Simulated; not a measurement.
# CoCl (quintet): inputs that go wrong

1 input is run for CoCl (quintet) as typed; the log has to tell whether the result can be used and what must change.

Method: the settings change from run to run; program: unnamed code, Gaussian basis.

18 further runs of the same task are left out: 6 that didn't finish, 12 set aside as unsound or not needed.

### Step 1. What is computed

The geometry is a PBE0/def2-TZVP stationary point (not a proven minimum).

2 atoms, charge 0, spin multiplicity 5.

Atoms are counted from 1 here; the program's logs count them from 0.

Bond lengths: Co1–Cl2 2.173 Å.

### Step 2. Attempt 1

in.yaml

```yaml
crystal:
  periodic: [false, false, false]
  atoms:
    - {symbol: Co, position_ang: [0.000000, 0.000000, 0.000000]}
    - {symbol: Cl, position_ang: [0.000000, 0.000000, 2.172600]}
basis:
  gaussian: {orbitals: def2-SVP}
magnetization: {spin_polarized: false, initial_magnetization: 4}
correlation: {active_space: {ras: {orbitals: [20, 4, 25], electrons: 45, max_holes: 2, max_particles: 2}, fixed_orbitals: true}}
output: {forces: true}
```

The run is started by

```console
$ dft run in.yaml --threads 1 --pin off --events-out ev --progress --plain --max-ram 2393MiB
```

What it wrote:

```text
Functional definition: HF
  name "HF"
  cite "Fock, Z. Phys. 61, 126 (1930) doi:10.1007/BF01340294"
  parent pbe
  exchange = exact_x
  correlation = 0
496 factors; integrals over basis functions are off by at most 9.4e-4 eV
mean field evaluation 1: about -50071.1253 eV, gradient 5.0e1 eV
mean field evaluation 2: about -50071.2495 eV, gradient 5.0e1 eV
mean field evaluation 4: about -50082.4574 eV, gradient 2.4e1 eV
mean field evaluation 8: about -50084.3503 eV, gradient 1.3e0 eV
mean field evaluation 16: about -50084.3514 eV, gradient 3.8e-2 eV
mean field evaluation 32: about -50085.6475 eV, gradient 1.0e0 eV
mean field evaluation 64: about -50085.5231 eV, gradient 1.4e0 eV
mean field evaluation 96: about -50085.2374 eV, gradient 6.7e0 eV
mean field evaluation 128: about -50085.3650 eV, gradient 7.0e-4 eV
mean field evaluation 160: about -50085.7208 eV, gradient 7.5e-2 eV
mean field evaluation 192: about -50085.1311 eV, gradient 1.6e-1 eV
mean field evaluation 224: about -50085.7244 eV, gradient 6.0e-2 eV
mean field evaluation 256: about -50085.7162 eV, gradient 2.1e0 eV
mean field evaluation 288: about -50077.3300 eV, gradient 1.8e1 eV
mean field evaluation 320: about -50079.5723 eV, gradient 3.8e0 eV
mean field evaluation 352: about -50085.7055 eV, gradient 4.2e-6 eV
mean field evaluation 384: about -50084.4583 eV, gradient 1.3e0 eV
mean field -50085.72509971 eV, -1840.6164480906 hartree, gradient 1.7e-6 eV, S^2 6.000000; 19 other end points of the search recorded, 0 dependent functions left out
reference -50085.72509971 eV, -1840.6164480906 hartree; 24, 20 occupied and 25, 29 virtual orbitals, 496 factors
Error: 45 electrons in 49 orbitals form no window around the highest filled level of the reference
```

It took 36 s on 1 thread of AMD EPYC, shared host.

**Diagnosis.** The run stopped with an error. The electron count of the restricted space is wrong. Cure: count the correlated electrons again.

### Step 3. How the runs ended

| attempt | level | ended | cause | time |
| --- | --- | --- | --- | --- |
| 1 | CISD/def2-SVP | stopped by an error | the electron count of the restricted space is wrong | 36 s |

1 stopped by an error.
